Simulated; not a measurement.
**BaS: geometry and frequencies at several levels**

Wanted for BaS: geometry and frequencies at several levels.

Method: the levels named in each step.

## (1) The starting structure

Bond lengths: S1–Ba2 2.637 Å.

Structure file:

```xyz
2

S     0.0000    0.0000    0.0000
Ba    0.0000    0.0000    2.6366
```

## (2) A rough first relaxation, PBE-D4/def2-SVP

Input file input.yaml:

```yaml
crystal:
  periodic: [false, false, false]
  atoms:
    - { symbol: S, position_ang: [0.0, 0.0, 0.0] }
    - { symbol: Ba, position_ang: [0.0, 0.0, 2.63658] }
basis:
  gaussian: { orbitals: def2-SVP }
hamiltonian:
  xc: pbe
  dispersion: d4
relax:
  f_tol: 0.03
  max_steps: 200
```

Command:

```bash
$ dft run input.yaml --threads 2 --pin off --max-ram 5120MiB --backend cpu --events-out ev --progress --plain --runs-dir out
```

The runs that follow: Relaxation, PBE0-D4/def2-TZVPP; Frequencies, PBE0-D4/def2-TZVPP; Relaxation, PBE-D4/def2-TZVPP; Frequencies, PBE-D4/def2-TZVPP; Relaxation, r2SCAN-D4/def2-TZVPP; Frequencies, r2SCAN-D4/def2-TZVPP; Relaxation, B3LYP-D4/def2-TZVPP; Frequencies, B3LYP-D4/def2-TZVPP; Relaxation, B2PLYP/def2-TZVPP; Frequencies, B2PLYP/def2-TZVPP.

What does the calculation give? Wanted: S1–Ba2 at B2PLYP/def2-TZVPP; frequencies at B2PLYP/def2-TZVPP.

The runs gave:

| quantity | value |
| --- | --- |
| S1–Ba2 at B2PLYP/def2-TZVPP | 2.530 Å |
| frequencies at B2PLYP/def2-TZVPP | 370 cm⁻¹ |

The S–Ba distance spreads over 0.027 Å, from PBE0-D4/def2-TZVPP (shortest) to B2PLYP/def2-TZVPP. Measured dipole moment of BaS: 10.86 D (Liu, Meijer, Perez-Rios, Phys. Chem. Chem. Phys. 22 (2020) 24191). This calculation gives 10.50 D (-3.3 %). That is B2PLYP/def2-TZVPP. No mode is imaginary, so the geometry is a minimum. Heavy atoms carry effective core potentials in def2 sets, and spin-orbit coupling is left out.

**Sources of the measured values.**

Liu, Meijer, Perez-Rios, Phys. Chem. Chem. Phys. 22 (2020) 24191 reports, for the gas of BaS: dipole moment 10.86 D.

Run times: 10 of the runs behind this (inputs of 2 atoms) took 3.1 s to 2.3 min of wall time each (median 45 s), on 2 threads of AMD EPYC 9R14 (Zen 4) or Intel Xeon at 2.5 GHz (Skylake/Cascade Lake). For example: PBE0-D4/def2-TZVPP relaxation, 3.1 s; B3LYP-D4/def2-TZVPP relaxation, 25 s; PBE-D4/def2-TZVPP vibrational analysis, 43 s; PBE0-D4/def2-TZVPP vibrational analysis, 48 s; B3LYP-D4/def2-TZVPP vibrational analysis, 54 s; B2PLYP/def2-TZVPP vibrational analysis, 2.3 min. This isn't a like-for-like benchmark. The hosts were shared, so the times are rough. The program was a development build.
